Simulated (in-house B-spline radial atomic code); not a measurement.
# Pa⁹⁺: binding energies from hole states

How much more does a second hole in Pa⁹⁺ cost because of the first?

Program: in-house B-spline radial atomic code version 1. Level of theory: Dirac-Hartree-Fock, average of configuration, Fermi nucleus, basis-set limit. These are calculated values, not measurements, unless marked.

**1. Starting point**

- element: protactinium (Z = 91)
- charge: +9
- electrons: 82
- configuration: [Xe] 4f14 5d10 6s2 6p2
- Hamiltonian: Dirac-Coulomb
- nucleus: Fermi, rms radius 5.700 fm

The outer shells:

[Xe] 4f14 5d10 6s2 6p2
```
[Xe] core
4f [↑↓][↑↓][↑↓][↑↓][↑↓][↑↓][↑↓]
5d [↑↓][↑↓][↑↓][↑↓][↑↓]
6s [↑↓]
6p [↑ ][↑ ][  ]
```

The boxes draw the filling by Hund's rule, which heavy ions in jj coupling don't follow; these runs average over all states of the configuration.

Settings, as recorded:

```ini
Z = 91
electrons = 82.0
configuration = [Xe] 4f14 5d10 6s2 6p2
hamiltonian = dirac
method = hf
spin_polarised = False
nucleus = fermi
rms_radius = 5.699522479557397
mass_number = 231
atomic_mass = 231.0358825
speed_of_light = 137.035999084
```

From the earlier run of the reference: total energy -27256.338434 hartree. Levels, eight at most:

```csv
orbital,occupation,energy (eV),<r> (bohr)
5s1/2,2,-445.85,0.6843
5p1/2,2,-380.25,0.7133
5p3/2,4,-328.33,0.7855
5d3/2,4,-228.09,0.8714
5d5/2,6,-220.12,0.8970
6s1/2,2,-158.79,1.400
6p1/2,0.666667,-138.46,1.501
6p3/2,1.33333,-126.27,1.632
```

Single holes known from earlier runs (ΔSCF): 4s 1528.99 eV, 4p3/2 1146.10 eV, 4d3/2 884.76 eV, 4f5/2 499.21 eV, 4f7/2 489.00 eV, 5d5/2 218.36 eV, 6p 130.07 eV.

**2. The 4d3/2 and 4f5/2 holes**

In configurations, a minus sign after the shell means j = l − 1/2 and a plus sign j = l + 1/2; the count of electrons follows.

Changes to the settings of step 1:

```diff
@@ -1,4 +1,4 @@
 Z = 91
-electrons = 82.0
-configuration = [Xe] 4f14 5d10 6s2 6p2
+electrons = 80.0
+configuration = 1s2 2s2 2p6 3s2 3p6 3d10 4s2 4p6 4d-3 4d+6 4f-5 4f+8 5s2 5p6 5d10 6s2 6p2
 hamiltonian = dirac
```

From the run's result record (rounded, not every field):

```text
{
  "status": "converged",
  "scf [iteration, energy, orbital gradient]": [
    [1, -27174.4876109, 1.67],
    [2, -27199.4474988, 0.634],
    [3, -27203.5575762, 0.175],
    [4, -27203.8646108, 0.0592],
    [5, -27203.8950461, 0.0178],
    [6, -27203.898904, 0.00456],
    [7, -27203.8990428, 0.000303],
    [8, -27203.8990433, 1.81e-05],
    [9, -27203.8990433, 6.67e-07]
  ],
  "energy [hartree]": {"total": -27203.8990433, "kinetic": 33079.04209, "nuclear": -69392.9101581, "coulomb": 9553.67735282, "exact_exchange": -443.708327974},
  "breit [hartree]": {"gaunt": 40.32147, "retardation": -4.257061, "frequency_dependence": -0.9528362},
  "qed [hartree]": {"self_energy": 32.33897, "uehling": -7.931918, "wichmann_kroll": 0.4169092},
  "recoil [hartree]": 0.0370882,
  "total_with_corrections [hartree]": -27143.9264194,
  "orbitals [hartree, bohr; first row names the columns]": [
    ["name", "occ", "eps", "<r>"],
    ["1s1/2", 2.0, -4176.3554, 0.013879],
    ["2s1/2", 2.0, -790.62451, 0.057476],
    ["2p1/2", 2.0, -761.34868, 0.04667],
    ["2p3/2", 4.0, -628.01871, 0.056722],
    ["3s1/2", 2.0, -208.2059, 0.14938],
    ["3p1/2", 2.0, -194.93075, 0.14056],
    ["3p3/2", 4.0, -163.98809, 0.15858],
    ["3d3/2", 4.0, -142.95642, 0.13716],
    ["3d5/2", 6.0, -136.82693, 0.14239],
    ["4s1/2", 2.0, -60.074821, 0.32364],
    ["4p1/2", 2.0, -53.881227, 0.32224],
    ["4p3/2", 4.0, -45.862532, 0.35615],
    ["4d3/2", 3.0, -36.166789, 0.35481],
    ["4d5/2", 6.0, -34.771006, 0.36282],
    ["4f5/2", 5.0, -22.03694, 0.35095],
    ["4f7/2", 8.0, -21.809184, 0.35568],
    ["5s1/2", 2.0, -18.817479, 0.66861],
    ["5p1/2", 2.0, -16.328898, 0.69432],
    ["5p3/2", 4.0, -14.295377, 0.76098],
    ["5d3/2", 4.0, -10.440778, 0.8307],
    ["5d5/2", 6.0, -10.140025, 0.85382],
    ["6s1/2", 2.0, -7.3269267, 1.3227],
    ["6p1/2", 0.66667, -6.5081066, 1.4049],
    ["6p3/2", 1.3333, -5.9761884, 1.5198]
  ],
  "sum_r [bohr^k]": {"-1": 762.6912, "1": 33.46203, "2": 26.22178},
  "energy_minus_base [hartree]": 52.4393904,
  "energy_minus_base_with_corrections [hartree]": 52.4069729
}
```

Run time: 1.5 s. Hardware: 1 thread, shared host.

energy_minus_base is the energy less that of the reference run.

Radial density 4πr²n(r) and radial functions P(r) = rR(r):

```csv
r (bohr),4πr²n,4d5/2,4f7/2,6p3/2
0.00152,36.89,0.0001,0.0000,0.0033
0.00233,60.42,0.0004,0.0000,0.0070
0.00359,91.80,0.0012,0.0000,0.0150
0.00551,123.3,0.0040,0.0000,0.0307
0.00847,140.1,0.0128,0.0002,0.0599
0.0130,132.0,0.0392,0.0008,0.1076
0.0200,123.9,0.1127,0.0038,0.1695
0.0307,154.9,0.2890,0.0167,0.2084
0.0472,173.5,0.6288,0.0658,0.1412
0.0725,141.3,1.0402,0.2220,-0.0885
0.111,168.0,1.0313,0.6015,-0.2861
0.171,123.3,-0.0425,1.2387,-0.0369
0.263,114.2,-1.5631,1.7384,0.3958
0.404,79.03,-1.7072,1.4975,-0.0143
0.621,39.30,-0.6680,0.6894,-0.5959
0.954,21.50,-0.0850,0.1398,0.2225
1.47,5.760,-0.0024,0.0091,1.0132
2.25,0.5561,0.0000,0.0001,0.4709
3.46,0.002827,0.0000,0.0000,0.0398
5.32,1.606e-07,0.0000,0.0000,0.0003
```

Clear maxima of the radial density (full grid of the record): 0.0085, 0.047, 0.11, 0.26 bohr.

X-ray form factor of the spherical density:

```csv
sinθ/λ (1/Å),f (electrons)
0,80.000
0.1,78.131
0.2,73.208
0.3,66.753
0.4,60.159
0.6,48.974
0.8,40.707
1,34.553
1.4,25.740
1.8,19.654
2.5,14.174
4,8.629
6,5.056
```

**3. The 5d5/2 and 6p holes**

Settings, as recorded:

```ini
Z = 91
electrons = 80.0
configuration = 1s2 2s2 2p6 3s2 3p6 3d10 4s2 4p6 4d10 4f14 5s2 5p6 5d-4 5d+5 6s2 6p1
hamiltonian = dirac
method = hf
spin_polarised = False
nucleus = fermi
rms_radius = 5.699522479557397
mass_number = 231
atomic_mass = 231.0358825
speed_of_light = 137.035999084
```

Results of the run:

```text
{
  "status": "converged",
  "scf [iteration, energy, orbital gradient]": [
    [1, -27222.906361, 1.62],
    [2, -27240.534122, 0.422],
    [3, -27242.7237034, 0.138],
    [4, -27242.8849217, 0.0483],
    [5, -27242.9041699, 0.0119],
    [6, -27242.9057883, 0.00422],
    [7, -27242.905953, 0.000247],
    [8, -27242.9059533, 1.73e-05],
    [9, -27242.9059533, 6.26e-07]
  ],
  "energy [hartree]": {"total": -27242.9059533, "kinetic": 33116.2722429, "nuclear": -69597.0437105, "coulomb": 9688.11750314, "exact_exchange": -450.251988812},
  "breit [hartree]": {"gaunt": 40.36203, "retardation": -4.25847, "frequency_dependence": -0.9503779},
  "qed [hartree]": {"self_energy": 32.32301, "uehling": -7.92945, "wichmann_kroll": 0.4167783},
  "recoil [hartree]": 0.0370502,
  "total_with_corrections [hartree]": -27182.9053837,
  "orbitals [hartree, bohr; first row names the columns]": [
    ["name", "occ", "eps", "<r>"],
    ["1s1/2", 2.0, -4174.0515, 0.013879],
    ["2s1/2", 2.0, -788.25603, 0.057476],
    ["2p1/2", 2.0, -759.02406, 0.046672],
    ["2p3/2", 4.0, -625.62959, 0.056723],
    ["3s1/2", 2.0, -205.91387, 0.14944],
    ["3p1/2", 2.0, -192.66807, 0.14064],
    ["3p3/2", 4.0, -161.69592, 0.15866],
    ["3d3/2", 4.0, -140.76525, 0.13713],
    ["3d5/2", 6.0, -134.48702, 0.14249],
    ["4s1/2", 2.0, -58.301807, 0.32532],
    ["4p1/2", 2.0, -52.312382, 0.32414],
    ["4p3/2", 4.0, -44.167101, 0.35884],
    ["4d3/2", 4.0, -34.579451, 0.35628],
    ["4d5/2", 6.0, -33.051955, 0.36738],
    ["4f5/2", 6.0, -20.417727, 0.35803],
    ["4f7/2", 8.0, -20.026796, 0.36322],
    ["5s1/2", 2.0, -17.946789, 0.68107],
    ["5p1/2", 2.0, -15.542546, 0.70928],
    ["5p3/2", 4.0, -13.552021, 0.77911],
    ["5d3/2", 4.0, -9.8878136, 0.85784],
    ["5d5/2", 5.0, -9.578486, 0.88174],
    ["6s1/2", 2.0, -7.0450922, 1.3537],
    ["6p1/2", 0.33333, -6.2974618, 1.441],
    ["6p3/2", 0.66667, -5.792218, 1.5598]
  ],
  "sum_r [bohr^k]": {"-1": 764.9344, "1": 32.4637, "2": 24.38624},
  "energy_minus_base [hartree]": 13.4324805,
  "energy_minus_base_with_corrections [hartree]": 13.4280086
}
```

Wall time 1.4 s (1 thread, shared host).

**4. The 4s and 6p holes**

Changes to the settings of step 3:

```diff
@@ -2,3 +2,3 @@
 electrons = 80.0
-configuration = 1s2 2s2 2p6 3s2 3p6 3d10 4s2 4p6 4d10 4f14 5s2 5p6 5d-4 5d+5 6s2 6p1
+configuration = 1s2 2s2 2p6 3s2 3p6 3d10 4s1 4p6 4d10 4f14 5s2 5p6 5d10 6s2 6p1
 hamiltonian = dirac
```

Results of the run:

```text
{
  "status": "converged",
  "scf [iteration, energy, orbital gradient]": [
    [1, -27170.1093796, 1.6],
    [2, -27191.1537577, 0.665],
    [3, -27194.4407646, 0.159],
    [4, -27194.6726263, 0.0545],
    [5, -27194.6967573, 0.0171],
    [6, -27194.6993895, 0.00571],
    [7, -27194.6995736, 0.000288],
    [8, -27194.6995741, 1.87e-05],
    [9, -27194.6995741, 6.59e-07]
  ],
  "energy [hartree]": {"total": -27194.6995741, "kinetic": 33040.2693154, "nuclear": -69415.4348218, "coulomb": 9625.95615239, "exact_exchange": -445.49022008},
  "breit [hartree]": {"gaunt": 40.26373, "retardation": -4.248693, "frequency_dependence": -0.953081},
  "qed [hartree]": {"self_energy": 32.20074, "uehling": -7.898992, "wichmann_kroll": 0.4152671},
  "recoil [hartree]": 0.03691831,
  "total_with_corrections [hartree]": -27134.8836905,
  "orbitals [hartree, bohr; first row names the columns]": [
    ["name", "occ", "eps", "<r>"],
    ["1s1/2", 2.0, -4175.5634, 0.013878],
    ["2s1/2", 2.0, -789.46469, 0.057477],
    ["2p1/2", 2.0, -760.32529, 0.046666],
    ["2p3/2", 4.0, -626.89359, 0.056716],
    ["3s1/2", 2.0, -206.9015, 0.14953],
    ["3p1/2", 2.0, -193.74775, 0.1406],
    ["3p3/2", 4.0, -162.75275, 0.15858],
    ["3d3/2", 4.0, -141.86542, 0.13706],
    ["3d5/2", 6.0, -135.58684, 0.1424],
    ["4s1/2", 1.0, -59.192494, 0.32567],
    ["4p1/2", 2.0, -52.896, 0.3232],
    ["4p3/2", 4.0, -44.698746, 0.35777],
    ["4d3/2", 4.0, -35.267176, 0.35437],
    ["4d5/2", 6.0, -33.734169, 0.36487],
    ["4f5/2", 6.0, -21.168884, 0.3541],
    ["4f7/2", 8.0, -20.774527, 0.35922],
    ["5s1/2", 2.0, -18.221239, 0.67535],
    ["5p1/2", 2.0, -15.805402, 0.70253],
    ["5p3/2", 4.0, -13.812128, 0.7717],
    ["5d3/2", 4.0, -10.058098, 0.84665],
    ["5d5/2", 6.0, -9.7440797, 0.87063],
    ["6s1/2", 2.0, -7.0964498, 1.3446],
    ["6p1/2", 0.33333, -6.3451956, 1.4306],
    ["6p3/2", 0.66667, -5.8364864, 1.5485]
  ],
  "sum_r [bohr^k]": {"-1": 762.9381, "1": 32.7397, "2": 24.67202},
  "energy_minus_base [hartree]": 61.6388597,
  "energy_minus_base_with_corrections [hartree]": 61.4497018
}
```

Run time: 1.4 s. Hardware: 1 thread, shared host.

**5. The 4f7/2 and 6p holes**

Changes to the settings of step 4:

```diff
@@ -2,3 +2,3 @@
 electrons = 80.0
-configuration = 1s2 2s2 2p6 3s2 3p6 3d10 4s1 4p6 4d10 4f14 5s2 5p6 5d10 6s2 6p1
+configuration = 1s2 2s2 2p6 3s2 3p6 3d10 4s2 4p6 4d10 4f-6 4f+7 5s2 5p6 5d10 6s2 6p1
 hamiltonian = dirac
```

Results of the run:

```text
{
  "status": "converged",
  "scf [iteration, energy, orbital gradient]": [
    [1, -27208.5387636, 1.62],
    [2, -27229.5559294, 0.487],
    [3, -27232.6641541, 0.158],
    [4, -27232.8922498, 0.0544],
    [5, -27232.9164854, 0.0142],
    [6, -27232.9190996, 0.0045],
    [7, -27232.919278, 0.000284],
    [8, -27232.9192785, 1.74e-05],
    [9, -27232.9192785, 6e-07]
  ],
  "energy [hartree]": {"total": -27232.9192785, "kinetic": 33108.7679474, "nuclear": -69530.6050742, "coulomb": 9637.12336579, "exact_exchange": -448.205517433},
  "breit [hartree]": {"gaunt": 40.37921, "retardation": -4.26158, "frequency_dependence": -0.9510115},
  "qed [hartree]": {"self_energy": 32.32772, "uehling": -7.930225, "wichmann_kroll": 0.4168191},
  "recoil [hartree]": 0.0370685,
  "total_with_corrections [hartree]": -27172.9012721,
  "orbitals [hartree, bohr; first row names the columns]": [
    ["name", "occ", "eps", "<r>"],
    ["1s1/2", 2.0, -4174.8004, 0.013879],
    ["2s1/2", 2.0, -789.07881, 0.05748],
    ["2p1/2", 2.0, -759.8253, 0.046676],
    ["2p3/2", 4.0, -626.45473, 0.056727],
    ["3s1/2", 2.0, -206.8364, 0.14944],
    ["3p1/2", 2.0, -193.59856, 0.14064],
    ["3p3/2", 4.0, -162.60123, 0.15864],
    ["3d3/2", 4.0, -141.69625, 0.13714],
    ["3d5/2", 6.0, -135.37399, 0.14243],
    ["4s1/2", 2.0, -59.031647, 0.32452],
    ["4p1/2", 2.0, -53.060967, 0.32322],
    ["4p3/2", 4.0, -44.817002, 0.35757],
    ["4d3/2", 4.0, -35.274391, 0.35447],
    ["4d5/2", 6.0, -33.653831, 0.3651],
    ["4f5/2", 6.0, -21.140462, 0.35436],
    ["4f7/2", 7.0, -20.715932, 0.3596],
    ["5s1/2", 2.0, -18.241901, 0.676],
    ["5p1/2", 2.0, -15.800388, 0.70284],
    ["5p3/2", 4.0, -13.810038, 0.77204],
    ["5d3/2", 4.0, -10.052426, 0.84722],
    ["5d5/2", 6.0, -9.7333062, 0.87153],
    ["6s1/2", 2.0, -7.1011567, 1.344],
    ["6p1/2", 0.33333, -6.3438296, 1.4309],
    ["6p3/2", 0.66667, -5.8356619, 1.5487]
  ],
  "sum_r [bohr^k]": {"-1": 764.2043, "1": 32.71982, "2": 24.65799},
  "energy_minus_base [hartree]": 23.4191553,
  "energy_minus_base_with_corrections [hartree]": 23.4321202
}
```

Wall time 1.4 s (1 thread, shared host).

**6. The 4s and 4p3/2 holes**

Changes to the settings of step 5:

```diff
@@ -2,3 +2,3 @@
 electrons = 80.0
-configuration = 1s2 2s2 2p6 3s2 3p6 3d10 4s2 4p6 4d10 4f-6 4f+7 5s2 5p6 5d10 6s2 6p1
+configuration = 1s2 2s2 2p6 3s2 3p6 3d10 4s1 4p-2 4p+3 4d10 4f14 5s2 5p6 5d10 6s2 6p2
 hamiltonian = dirac
```

Results of the run:

```text
{
  "status": "converged",
  "scf [iteration, energy, orbital gradient]": [
    [1, -27126.9005855, 1.7],
    [2, -27151.8490808, 0.757],
    [3, -27156.1571642, 0.203],
    [4, -27156.4666336, 0.0609],
    [5, -27156.4968575, 0.0206],
    [6, -27156.5006841, 0.00543],
    [7, -27156.50083, 0.000306],
    [8, -27156.5008305, 2e-05],
    [9, -27156.5008305, 6.74e-07]
  ],
  "energy [hartree]": {"total": -27156.5008305, "kinetic": 33000.8065419, "nuclear": -69261.4653901, "coulomb": 9544.6654096, "exact_exchange": -440.507391857},
  "breit [hartree]": {"gaunt": 40.17338, "retardation": -4.232521, "frequency_dependence": -0.9430288},
  "qed [hartree]": {"self_energy": 32.1906, "uehling": -7.900361, "wichmann_kroll": 0.4153284},
  "recoil [hartree]": 0.03688436,
  "total_with_corrections [hartree]": -27096.7605489,
  "orbitals [hartree, bohr; first row names the columns]": [
    ["name", "occ", "eps", "<r>"],
    ["1s1/2", 2.0, -4177.2275, 0.013878],
    ["2s1/2", 2.0, -790.94133, 0.057471],
    ["2p1/2", 2.0, -761.85939, 0.04666],
    ["2p3/2", 4.0, -628.35281, 0.056712],
    ["3s1/2", 2.0, -208.18495, 0.1495],
    ["3p1/2", 2.0, -195.06816, 0.14055],
    ["3p3/2", 4.0, -164.00137, 0.15867],
    ["3d3/2", 4.0, -143.19195, 0.137],
    ["3d5/2", 6.0, -136.89306, 0.14233],
    ["4s1/2", 1.0, -60.059995, 0.32482],
    ["4p1/2", 2.0, -53.922023, 0.32223],
    ["4p3/2", 3.0, -45.701187, 0.35796],
    ["4d3/2", 4.0, -36.267947, 0.35258],
    ["4d5/2", 6.0, -34.619721, 0.36303],
    ["4f5/2", 6.0, -22.204558, 0.35071],
    ["4f7/2", 8.0, -21.77137, 0.3557],
    ["5s1/2", 2.0, -18.785718, 0.66823],
    ["5p1/2", 2.0, -16.354015, 0.69357],
    ["5p3/2", 4.0, -14.274199, 0.76],
    ["5d3/2", 4.0, -10.473793, 0.83055],
    ["5d5/2", 6.0, -10.137578, 0.85377],
    ["6s1/2", 2.0, -7.3200567, 1.3236],
    ["6p1/2", 0.66667, -6.51243, 1.4042],
    ["6p3/2", 1.3333, -5.9719256, 1.5208]
  ],
  "sum_r [bohr^k]": {"-1": 761.2462, "1": 33.48069, "2": 26.24336},
  "energy_minus_base [hartree]": 99.8376033,
  "energy_minus_base_with_corrections [hartree]": 99.5728434
}
```

It took 1.5 s on 1 thread, shared host.

**7. Results**

| two holes | ΔSCF (eV) | less the two single holes (eV) |
| --- | --- | --- |
| 4d3/2 and 4f5/2 | 1426.95 | 42.98 |
| 5d5/2 and 6p | 365.52 | 17.09 |
| 4s and 6p | 1677.28 | 18.22 |
| 4f7/2 and 6p | 637.27 | 18.19 |
| 4s and 4p3/2 | 2716.72 | 41.63 |

**Reading.** Two holes cost more than the sum of each, because the second electron leaves a more charged ion. The excess runs from 17.1 eV (5d5/2 and 6p) to 43.0 eV (4d3/2 and 4f5/2); it tends to be largest where both holes are compact. Two partly filled shells share a symmetry and can mix in the average, which may lower the energy, in these hole states: 4s and 4p3/2; 4p3/2. Values are for the free ion, measured from the vacuum level.
